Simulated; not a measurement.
# TaO3: structure types compared, part 2 of 3

Which of 2 starting structures gives the lowest energy for TaO3? Each is relaxed alike.

DFT r2SCAN, scalar-relativistic, plane waves, PAW. Earlier steps stand in the parts before.

### Step 6. Probe: one point at the start (candidate B)

Contents of input.yaml:

```yaml
crystal:
  lattice:
    - [-3.954877, 3.954877, 3.954877]
    - [3.954877, -3.954877, 3.954877]
    - [3.954877, 3.954877, -3.954877]
  atoms:
    - { symbol: Ta, position: [0.5, 0.0, 0.0] }
    - { symbol: Ta, position: [0.0, 0.5, 0.0] }
    - { symbol: Ta, position: [0.5, 0.5, 0.5] }
    - { symbol: Ta, position: [0.0, 0.0, 0.5] }
    - { symbol: O, position: [0.988385, 0.744303, 0.244082] }
    - { symbol: O, position: [0.255697, 0.755918, 0.011615] }
    - { symbol: O, position: [0.499779, 0.255697, 0.244082] }
    - { symbol: O, position: [0.755918, 0.011615, 0.255697] }
    - { symbol: O, position: [0.744303, 0.755918, 0.500221] }
    - { symbol: O, position: [0.244082, 0.499779, 0.255697] }
    - { symbol: O, position: [0.755918, 0.500221, 0.744303] }
    - { symbol: O, position: [0.255697, 0.244082, 0.499779] }
    - { symbol: O, position: [0.244082, 0.988385, 0.744303] }
    - { symbol: O, position: [0.500221, 0.744303, 0.755918] }
    - { symbol: O, position: [0.744303, 0.244082, 0.988385] }
    - { symbol: O, position: [0.011615, 0.255697, 0.755918] }
basis:
  ecutwfc: 500
kpoints:
  mp_grid: { grid: [4, 4, 4] }
hamiltonian:
  xc: r2scan
scf:
  occupations: { method: gaussian, width: 0.1 }
  lower_state_search: "off"
output:
  forces: true
  stress: true
  eigenvalues: true
```

On the command line:

```console
$ dft run input.yaml --threads 1 --pin off --max-ram 3072MiB --backend cpu --events-out ev --progress --plain --runs-dir out
```

Log, shortened:

```text
Warning: RAYON_NUM_THREADS=1 ignored (pool sized by the plan → 1); use --threads N
[...]
Pseudopotentials: kind: paw
Pseudopotential: Ta, paw, valence charge 13, recommended cutoff 500 eV (meta_gga), Ta.paw
Pseudopotential: O, paw, valence charge 6, recommended cutoff 500 eV (meta_gga), O.paw
Functional definition: r2SCAN
[...]
Crystal: 16 atoms, lattice volume = 247.434 Å³
[...]
  atom   5  O     -0.00000000     0.05235500     0.04598479
  atom   6  O     -0.05235500    -0.04598479    -0.00000000
  atom   7  O     -0.00000000     0.05235500    -0.04598479
  atom   8  O     -0.04598479     0.00000000    -0.05235500
[...]
--- Stress (GPa, compression-positive) ---
       -5.061563      -0.000000      -0.000000
       -0.000000      -5.061563      -0.000000
       -0.000000       0.000000      -5.061563
  P = ⅓ Tr σ = -5.0616 GPa (-50.616 kbar)
--- Band table (eV; the first three rows and the last of 8) ---
[...]
```

Wall time 28 s (1 thread of Arm Neoverse V2, shared host); peak memory 1.1 GiB.

Read-out: pressure -5.1 GPa, largest force 0.07 eV/Å, gap on this mesh none (metal). With stress or forces this large, a rough relaxation on a coarse mesh goes ahead of the careful one.

### Step 7. Coarse relaxation (candidate B)

input.yaml, as its differences from that of step 6:

```diff
@@ -35 +35,6 @@
   eigenvalues: true
+relax:
+  adjacent_minimum: "off"
+  f_tol: 0.04
+  max_steps: 70
+  cell: { stress_tol: 0.4 }
```

On the command line:

```console
$ dft run input.yaml --threads 1 --pin off --max-ram 3072MiB --backend cpu --events-out ev --progress --plain --runs-dir out
```

Log:

```text
Warning: RAYON_NUM_THREADS=1 ignored (pool sized by the plan → 1); use --threads N
[... 10 set-up lines as earlier in the session ...]
Crystal: 16 atoms, lattice volume = 247.434 Å³
Basis set: ecut = 500 eV, 6339 PW (Γ), exchange–correlation on 200×200×200 points (64 copies of the dense FFT grid, shifted against one another)
Bands: 78, of which v1, the nominal top of the filled ones, is band 62 counted from 1 (61 counted from 0)
Symmetry: 24 space group operations
Space group: Im-3 (ITA 204), of the structure as read, at distance tolerance 6.3e-5 Å
k-points: 8 of 64
[... 10 set-up lines as earlier in the session ...]
SCF iter   1: F=-46606.927048 eV  HF=-46606.841086 eV  |F-HF|=8.60e-2  |Δ(HF+E_count)|=         —  Δρ=6.98e-3  dr2=1.03e-1  dr2_τ=7.03e-1  ethr=1.77e-3  ⟨swp⟩=5.0  Hψ=2374  notcnv=0  defer=46
preconditioner: auto → LDOS  [metal: Δε(μ)=0.088 eV  Ē_g=11.775 eV  σ=0.100 eV  W_gap=0.46  n_scr=54 (ndim 8)  ℏωp=22.6 eV  f_vac=0.209  D(μ)=11.10/eV (n_scr^D=86)  β→1.0]
SCF iter   2: F=-46606.925782 eV  HF=-46606.983256 eV  |F-HF|=5.75e-2  |Δ(HF+E_count)|=   1.42e-1  Δρ=4.68e-3  dr2=6.46e-2  dr2_τ=1.29e-2  ethr=8.32e-5  ⟨swp⟩=2.0  Hψ=1330  notcnv=0  defer=46
SCF iter   3: F=-46606.961341 eV  HF=-46606.966966 eV  |F-HF|=5.62e-3  |Δ(HF+E_count)|=   1.63e-2  Δρ=1.61e-3  dr2=7.56e-3  dr2_τ=7.46e-4  ethr=5.21e-5  ⟨swp⟩=2.0  Hψ=1156  notcnv=0  defer=46
SCF iter   4: F=-46606.965360 eV  HF=-46606.965638 eV  |F-HF|=2.78e-4  |Δ(HF+E_count)|=   1.33e-3  Δρ=3.58e-4  dr2=3.93e-4  dr2_τ=1.93e-5  ethr=6.10e-6  ⟨swp⟩=2.4  Hψ=857  notcnv=0  defer=46
SCF iter   5: F=-46606.965587 eV  HF=-46606.965586 eV  |F-HF|=5.22e-7  |Δ(HF+E_count)|=   5.17e-5  Δρ=4.53e-5  dr2=3.76e-6  dr2_τ=4.16e-7  ethr=3.17e-7  ⟨swp⟩=2.9  Hψ=1170  notcnv=0  defer=46
SCF iter   6: F=-46606.965428 eV  HF=-46606.965428 eV  |F-HF|=6.44e-8  |Δ(HF+E_count)|=   1.59e-4  Δρ=9.82e-6  dr2=2.16e-7  dr2_τ=1.21e-8  ethr=3.03e-9  ⟨swp⟩=2.1  Hψ=901  notcnv=0  defer=46
SCF iter   7: F=-46606.965428 eV  HF=-46606.965428 eV  |F-HF|=1.78e-9  |Δ(HF+E_count)|=   5.23e-8  Δρ=1.08e-6  dr2=1.90e-9  dr2_τ=2.66e-10  ethr=8.06e-11  ⟨swp⟩=11.8  Hψ=2631  notcnv=0
SCF 1 converged in 7 iterations: F = -46606.965428 eV  dr2 = 1.90e-9
relax step   1: F+E_penalty+E_count = -46606.96542784 eV  Δ(F+E_penalty+E_count) = +0.000e0 eV  max|allowed force component| = 5.236e-2 eV/Å  Δτ_max = 0.0000 Å  P = -5.062 GPa  Ω = 247.434 Å³  (7 SCF iters, dr2 threshold 1.00e-7 eV, accepted)
Crystal: 16 atoms, lattice volume = 239.960 Å³
Basis set: ecut = 500 eV, 6051 PW (Γ), exchange–correlation on 200×200×200 points (64 copies of the dense FFT grid, shifted against one another)
[... 2 set-up lines as earlier in the session ...]
iter 1 solved again at ethr=3.61e-5 eV; its pass at ethr=3.10e-3 eV (dr2=4.47e-2 eV) is discarded
SCF iter   1: F=-46607.053783 eV  HF=-46607.006197 eV  |F-HF|=4.76e-2  |Δ(HF+E_count)|=         —  Δρ=4.12e-3  dr2=4.57e-2  dr2_τ=1.87e-1  ethr=3.61e-5  ⟨swp⟩=1.8  Hψ=2556  notcnv=0
preconditioner: auto → LDOS  [metal: Δε(μ)=0.093 eV  Ē_g=11.901 eV  σ=0.100 eV  W_gap=0.48  n_scr=54 (ndim 8)  ℏωp=23.0 eV  f_vac=0.200  D(μ)=10.82/eV (n_scr^D=86)  β→1.0]
SCF iter   2: F=-46607.055757 eV  HF=-46607.079881 eV  |F-HF|=2.41e-2  |Δ(HF+E_count)|=   7.37e-2  Δρ=2.96e-3  dr2=2.95e-2  dr2_τ=3.36e-3  ethr=3.61e-5  ⟨swp⟩=3.4  Hψ=1461  notcnv=0
SCF iter   3: F=-46607.071333 eV  HF=-46607.072671 eV  |F-HF|=1.34e-3  |Δ(HF+E_count)|=   7.21e-3  Δρ=1.10e-3  dr2=2.52e-3  dr2_τ=9.88e-4  ethr=2.38e-5  ⟨swp⟩=2.0  Hψ=1060  notcnv=0
SCF iter   4: F=-46607.072679 eV  HF=-46607.072638 eV  |F-HF|=4.15e-5  |Δ(HF+E_count)|=   3.31e-5  Δρ=2.28e-4  dr2=1.04e-4  dr2_τ=1.32e-5  ethr=2.03e-6  ⟨swp⟩=2.8  Hψ=1235  notcnv=0
SCF iter   5: F=-46607.072552 eV  HF=-46607.072550 eV  |F-HF|=1.73e-6  |Δ(HF+E_count)|=   8.77e-5  Δρ=4.50e-5  dr2=4.32e-6  dr2_τ=7.57e-7  ethr=8.35e-8  ⟨swp⟩=2.1  Hψ=1018  notcnv=0
SCF iter   6: F=-46607.072553 eV  HF=-46607.072553 eV  |F-HF|=1.34e-8  |Δ(HF+E_count)|=   2.88e-6  Δρ=7.04e-6  dr2=1.42e-7  dr2_τ=2.19e-8  ethr=1.29e-9  ⟨swp⟩=10.1  Hψ=2898  notcnv=0
SCF 2 converged in 6 iterations: F = -46607.072553 eV  dr2 = 1.42e-7
relax step   2: F+E_penalty+E_count = -46607.07255272 eV  Δ(F+E_penalty+E_count) = -1.071e-1 eV  max|allowed force component| = 1.990e-2 eV/Å  Δτ_max = 0.0111 Å  P = +1.040 GPa  Ω = 239.960 Å³  energy of the carried Pulay correction = +3.118e-3 eV  (6 SCF iters, dr2 threshold 1.60e-6 eV, accepted)
Crystal: 16 atoms, lattice volume = 241.221 Å³
Basis set: ecut = 500 eV, 6099 PW (Γ), exchange–correlation on 200×200×200 points (64 copies of the dense FFT grid, shifted against one another)
iter 1 solved again at ethr=1.57e-6 eV; its pass at ethr=3.10e-3 eV (dr2=1.94e-3 eV) is discarded
SCF iter   1: F=-46607.078477 eV  HF=-46607.070873 eV  |F-HF|=7.60e-3  |Δ(HF+E_count)|=         —  Δρ=1.02e-3  dr2=1.76e-3  dr2_τ=3.97e-2  ethr=1.57e-6  ⟨swp⟩=2.1  Hψ=2434  notcnv=0
preconditioner: auto → LDOS  [metal: Δε(μ)=0.092 eV  Ē_g=11.881 eV  σ=0.100 eV  W_gap=0.48  n_scr=54 (ndim 8)  ℏωp=22.9 eV  f_vac=0.209  D(μ)=10.84/eV (n_scr^D=86)  β→1.0]
SCF iter   2: F=-46607.078770 eV  HF=-46607.079376 eV  |F-HF|=6.05e-4  |Δ(HF+E_count)|=   8.50e-3  Δρ=4.90e-4  dr2=7.68e-4  dr2_τ=8.19e-5  ethr=1.42e-6  ⟨swp⟩=2.0  Hψ=1098  notcnv=0
SCF iter   3: F=-46607.078929 eV  HF=-46607.079091 eV  |F-HF|=1.63e-4  |Δ(HF+E_count)|=   2.84e-4  Δρ=2.82e-4  dr2=2.07e-4  dr2_τ=5.11e-5  ethr=6.20e-7  ⟨swp⟩=2.0  Hψ=1032  notcnv=0
SCF iter   4: F=-46607.079042 eV  HF=-46607.079055 eV  |F-HF|=1.26e-5  |Δ(HF+E_count)|=   3.65e-5  Δρ=7.16e-5  dr2=1.80e-5  dr2_τ=5.15e-7  ethr=1.67e-7  ⟨swp⟩=2.6  Hψ=953  notcnv=0
SCF iter   5: F=-46607.079051 eV  HF=-46607.079052 eV  |F-HF|=4.17e-7  |Δ(HF+E_count)|=   3.22e-6  Δρ=1.66e-5  dr2=8.81e-7  dr2_τ=4.71e-8  ethr=1.29e-9  ⟨swp⟩=7.9  Hψ=3179  notcnv=0
SCF 3 converged in 5 iterations: F = -46607.079051 eV  dr2 = 8.81e-7
relax step   3: F+E_penalty+E_count = -46607.07905115 eV  Δ(F+E_penalty+E_count) = -6.498e-3 eV  max|allowed force component| = 1.972e-2 eV/Å  Δτ_max = 0.0087 Å  P = +0.020 GPa  Ω = 241.221 Å³  energy of the carried Pulay correction = +2.586e-3 eV  (5 SCF iters, dr2 threshold 1.60e-6 eV, accepted)
[... 1 set-up line as earlier in the session ...]
iter 1 solved again at ethr=1.36e-8 eV; its pass at ethr=3.10e-3 eV (dr2=1.68e-5 eV) is discarded
SCF iter   1: F=-46607.076429 eV  HF=-46607.076426 eV  |F-HF|=2.31e-6  |Δ(HF+E_count)|=         —  Δρ=7.69e-5  dr2=2.23e-6  dr2_τ=6.01e-6  ethr=1.36e-8  ⟨swp⟩=4.0  Hψ=4366  notcnv=0
preconditioner: auto → LDOS  [metal: Δε(μ)=0.092 eV  Ē_g=11.879 eV  σ=0.100 eV  W_gap=0.48  n_scr=54 (ndim 8)  ℏωp=22.9 eV  f_vac=0.208  D(μ)=10.84/eV (n_scr^D=86)  β→1.0]
SCF iter   2: F=-46607.076277 eV  HF=-46607.076279 eV  |F-HF|=1.88e-6  |Δ(HF+E_count)|=   1.48e-4  Δρ=2.97e-5  dr2=2.10e-6  dr2_τ=2.64e-7  ethr=1.80e-9  ⟨swp⟩=2.0  Hψ=1090  notcnv=0
SCF iter   3: F=-46607.076278 eV  HF=-46607.076278 eV  |F-HF|=5.21e-8  |Δ(HF+E_count)|=   5.66e-7  Δρ=7.61e-6  dr2=1.12e-7  dr2_τ=3.95e-8  ethr=1.69e-9  ⟨swp⟩=2.1  Hψ=989  notcnv=0
SCF iter   4: F=-46607.076278 eV  HF=-46607.076278 eV  |F-HF|=3.25e-9  |Δ(HF+E_count)|=   2.11e-9  Δρ=1.34e-6  dr2=1.96e-9  dr2_τ=4.42e-10  ethr=8.26e-12  ⟨swp⟩=4.6  Hψ=2661  notcnv=0
SCF 4 converged in 4 iterations: F = -46607.076278 eV  dr2 = 1.96e-9
relax step   4: F+E_penalty+E_count = -46607.07627839 eV  Δ(F+E_penalty+E_count) = +2.773e-3 eV  max|allowed force component| = 1.975e-2 eV/Å  Δτ_max = 0.0000 Å  P = +0.030 GPa  Ω = 241.221 Å³  stress off target by 3.05e-2 GPa  SCF on the basis re-selected at this cell (its energy is not comparable with the rows above)  (4 SCF iters)
basis re-selected at this cell: Δ(F+E_penalty+E_count) = +2.773e-3 eV, ΔP = +0.010 GPa vs the last step (what re-selecting the basis moved, of the pressure what is left beyond the Pulay correction that the steps carried, after the strain that the cell walked since its last selection, with what the two solves' SCF thresholds leave and, on support functions, any second-order correction that the steps lacked; it is no measure of the basis error at this ecutwfc). This SCF's stress stands 3.05e-2 GPa from its target on what of the cell is left free (relax.cell.stress_tol is 4.00e-1 GPa) and its largest allowed force component is 1.98e-2 eV/Å (relax.f_tol is 4.00e-2 eV/Å): within both
SCF converged after 4 iterations
Free energy (F): -46607.076278 eV
Harris-Foulkes:  -46607.076278 eV  (|F-HF|=3.25e-9)
Internal energy: -46607.022059 eV  (E = F + TS)
E sigma→0 (E₀):  -46607.049169 eV
Entropy (-TS):   -0.054220 eV (-3.389 meV/atom)
Fermi energy:    3.811763 eV
--- Per-component energies (eV) ---
  E_band       = -1478.745704
  E_kinetic    = 3545.439518
  E_local      = -10191.117602  (includes V_loc(G=0)·N_el)
  E_nonlocal   = 628.626967
  E_hartree    = 3733.826534
  E_xc         = -1682.617280
  E_vxc        = -2135.670384  (∫ρ·V_xc dr)
  E_paw        = -35609.093158  (= ΣΔE_a)
  E_vpaw       = -921.163764  (= ΣTr[D̂ρ^β])
  E_aug_tail   = 0.011877  (compensation charges beyond the density's cutoff)
  E_vtau       = 127.471186  (kinetic-family band-sum trace: ∫τ·v_τ [+ j·A + Jᵃ·Aᵃ] dr)
  E_ewald      = -7028.690503
  E_core_change = -3.408412  (= ΣΔE_core)
  E_smearing   = -0.054220  (= −TS)
  E_closure    = -0.000000  (closes the sum)
  Σ components = -46607.076278   (vs F -46607.076278, Δ=0.00e0)
--- Forces (eV/Å), atoms counted from 1 ---
  atom   1  Ta    -0.00000000     0.00000000    -0.00000000
  atom   2  Ta    -0.00000000     0.00000000    -0.00000000
  atom   3  Ta    -0.00000000     0.00000000     0.00000000
  atom   4  Ta    -0.00000000     0.00000000    -0.00000000
  atom   5  O     -0.00000000     0.01975363     0.01906575
  atom   6  O     -0.01975363    -0.01906575     0.00000000
  atom   7  O     -0.00000000     0.01975363    -0.01906575
  atom   8  O     -0.01906575     0.00000000    -0.01975363
  atom   9  O     -0.01975363     0.01906575     0.00000000
  atom  10  O     -0.01906575     0.00000000     0.01975363
  atom  11  O      0.01906575     0.00000000    -0.01975363
  atom  12  O      0.01975363    -0.01906575    -0.00000000
  atom  13  O      0.01906575    -0.00000000     0.01975363
  atom  14  O      0.00000000    -0.01975363     0.01906575
  atom  15  O      0.01975363     0.01906575    -0.00000000
  atom  16  O      0.00000000    -0.01975363    -0.01906575
  max |Σ_I F_I| component: 6.94e-18 eV/Å
--- Stress (GPa, compression-positive) ---
        0.030469      -0.000000       0.000000
       -0.000000       0.030469      -0.000000
        0.000000       0.000000       0.030469
  P = ⅓ Tr σ = 0.0305 GPa (0.305 kbar)
--- Band table (eV; the first three rows and the last of 8) ---
  k-point 0: bands = ["-64.8306", "-64.8294", "-64.8294", "-64.8294", "-30.8002", "-30.8002", "-30.8002", "-30.8002", "-30.8002", "-30.8002", "-30.6800", "-30.6800", "-30.6800", "-30.6710", "-30.6710", "-30.6710", "-14.5621", "-14.0949", "-14.0949", "-14.0949", "-13.9123", "-13.9123", "-12.7762", "-12.7762", "-12.7762", "-12.7761", "-12.7761", "-12.7761", "-1.6518", "-1.6518", "-1.6518", "-1.4782", "-1.4782", "-1.4782", "-0.2677", "-0.2677", "-0.2675", "1.6403", "1.6403", "1.6403", "1.6414", "1.6414", "1.6414", "1.6501", "1.6501", "1.6501", "2.4917", "2.4917", "2.4921", "2.5758", "2.5758", "2.5758", "2.5771", "2.5771", "2.5771", "3.2101", "3.2101", "3.2101", "3.4089", "3.4089", "3.4089", "4.2196", "4.2219", "4.2219", "7.4313", "7.4313", "7.4313", "10.1687", "10.1687", "10.1687", "10.1732", "10.1732", "10.1732", "11.3075", "11.6403", "11.6403", "11.6753", "12.0726"]
  k-point 1: bands = ["-64.8304", "-64.8296", "-64.8294", "-64.8294", "-30.8003", "-30.8003", "-30.7831", "-30.7829", "-30.7816", "-30.7816", "-30.6981", "-30.6979", "-30.6902", "-30.6902", "-30.6787", "-30.6723", "-14.4211", "-14.1150", "-13.9328", "-13.9328", "-13.8476", "-13.7651", "-13.0278", "-12.9903", "-12.9902", "-12.9660", "-12.7764", "-12.7764", "-1.5826", "-1.5826", "-1.1560", "-1.0312", "-1.0311", "-0.9583", "-0.0955", "-0.0954", "0.0552", "1.1082", "1.1087", "1.2231", "1.2232", "1.2461", "1.2944", "1.6406", "1.6489", "1.8024", "1.8225", "1.8302", "2.4933", "2.5885", "2.6160", "2.6263", "2.8866", "3.0253", "3.0719", "3.0808", "3.0852", "3.1301", "3.1304", "3.2189", "3.2910", "4.0165", "4.1084", "4.1101", "7.8506", "7.9115", "8.2269", "9.7596", "9.8129", "9.9729", "9.9730", "10.3287", "10.3334", "11.0744", "11.3745", "11.3862", "11.7912", "12.4047"]
  k-point 2: bands = ["-64.8300", "-64.8300", "-64.8294", "-64.8294", "-30.8003", "-30.8003", "-30.7412", "-30.7411", "-30.7406", "-30.7406", "-30.7364", "-30.7364", "-30.7359", "-30.7359", "-30.6755", "-30.6755", "-14.2010", "-14.2010", "-13.6063", "-13.6062", "-13.5367", "-13.5367", "-13.3864", "-13.3864", "-13.3674", "-13.3673", "-12.7766", "-12.7766", "-1.5747", "-1.5747", "0.0793", "0.0795", "0.1547", "0.1548", "0.2116", "0.2118", "0.3237", "0.3239", "0.3369", "0.3371", "0.4752", "0.4755", "1.0423", "1.0426", "1.1139", "1.1141", "1.6451", "1.6460", "2.2816", "2.2823", "2.7295", "2.7296", "2.7876", "2.7878", "2.8610", "2.8613", "3.5435", "3.5437", "3.5823", "3.5900", "3.5900", "3.5988", "3.8444", "3.8459", "8.8061", "8.8066", "8.9138", "8.9143", "9.7091", "9.7095", "9.7563", "9.7565", "10.7259", "10.7314", "10.8583", "10.8644", "12.6723", "12.6747"]
  k-point 7: bands = ["-64.8300", "-64.8300", "-64.8300", "-64.8288", "-30.8052", "-30.8052", "-30.8052", "-30.7953", "-30.7953", "-30.7953", "-30.6755", "-30.6755", "-30.6755", "-30.6754", "-30.6754", "-30.6754", "-14.3271", "-14.3271", "-14.3271", "-13.8960", "-13.8960", "-13.8960", "-12.8006", "-12.8006", "-12.8006", "-12.7532", "-12.7532", "-12.7532", "-1.6390", "-1.6390", "-1.5887", "-1.5887", "-1.5887", "-1.3461", "-0.1754", "-0.1754", "-0.1754", "1.5917", "1.5917", "1.5917", "1.5928", "1.5928", "1.5928", "2.0432", "2.0432", "2.0432", "2.0438", "2.0438", "2.0438", "2.0987", "2.0992", "2.0992", "2.9602", "2.9603", "2.9603", "3.3600", "3.3600", "3.3600", "3.3602", "3.3602", "3.3602", "4.2317", "4.2317", "4.2317", "7.4977", "7.4990", "7.4990", "10.1264", "10.1264", "10.1264", "10.1294", "10.1294", "10.1294", "11.6797", "11.6797", "11.6797", "12.0898", "12.0898"]
--- Relaxed structure (3 steps of the walk, 3 accepted, 1 SCFs on fresh bases) ---
  F+E_penalty+E_count = -46607.07627839 eV   max|allowed force component| = 1.975e-2 eV/Å   (the final SCF, on the basis selected at the relaxed cell)
  cell:  # Å, volume = 241.2206 Å³
    - [-3.9214934478350636, 3.9214934478350636, 3.921493447835064]
    - [3.9214934478350636, -3.9214934478350636, 3.921493447835064]
    - [3.9214934478350636, 3.9214934478350636, -3.921493447835064]
  atoms:
    - { symbol: Ta, position: [0.5, -5.551115123125783e-17, 0.0] }
    - { symbol: Ta, position: [-5.551115123125783e-17, 0.5, 0.0] }
    - { symbol: Ta, position: [0.5, 0.5, 0.5000000000000001] }
    - { symbol: Ta, position: [5.551115123125783e-17, 5.551115123125783e-17, 0.5000000000000001] }
    - { symbol: O, position: [0.9919148547119799, 0.7459946648475625, 0.24592018986441744] }
    - { symbol: O, position: [0.25400533515243756, 0.7540798101355828, 0.008085145288020068] }
    - { symbol: O, position: [0.49992552501685494, 0.2540053351524375, 0.24592018986441744] }
    - { symbol: O, position: [0.7540798101355827, 0.008085145288020013, 0.25400533515243756] }
    - { symbol: O, position: [0.7459946648475626, 0.7540798101355826, 0.5000744749831452] }
    - { symbol: O, position: [0.2459201898644174, 0.49992552501685494, 0.2540053351524375] }
    - { symbol: O, position: [0.7540798101355826, 0.5000744749831451, 0.7459946648475626] }
    - { symbol: O, position: [0.2540053351524375, 0.24592018986441744, 0.49992552501685494] }
    - { symbol: O, position: [0.2459201898644174, 0.99191485471198, 0.7459946648475626] }
    - { symbol: O, position: [0.5000744749831452, 0.7459946648475627, 0.7540798101355828] }
    - { symbol: O, position: [0.7459946648475626, 0.24592018986441744, 0.99191485471198] }
    - { symbol: O, position: [0.008085145288020096, 0.2540053351524376, 0.7540798101355828] }
```

It took 1.9 min on 1 thread of Arm Neoverse V2, shared host; peak memory 1.1 GiB.

The steps of the relaxation:

```csv
step,energy from step 1 (eV/cell),largest force component (eV/Å),pressure (GPa),volume (Å³)
1,0.0000,0.0524,-5.06,247.43
2,-0.1071,0.0199,1.04,239.96
3,-0.1136,0.0197,0.02,241.22
4,-0.1108,0.0198,0.03,241.22
```

Step 1 is the start. Step 4 repeats the geometry before it on a plane-wave basis chosen anew for that cell, so its energy need not be comparable with the rows above.

Lengths and angles in the start's conventional setting:

|  | before | after | change |
| --- | --- | --- | --- |
| a (Å) | 7.910 | 7.843 | -0.8 % |
| b (Å) | 7.910 | 7.843 | -0.8 % |
| c (Å) | 7.910 | 7.843 | -0.8 % |
| volume (Å³/atom) | 15.46 | 15.08 | -2.5 % |
| shortest distance (Å) | 1.979 | 1.961 | -0.9 % |
| space group (0.01 Å) | Im-3 | Im-3 | same |

Forces and stress were held to the start's 24 operations: a distortion of lower symmetry was not tested.

[end of part 2 of 3]
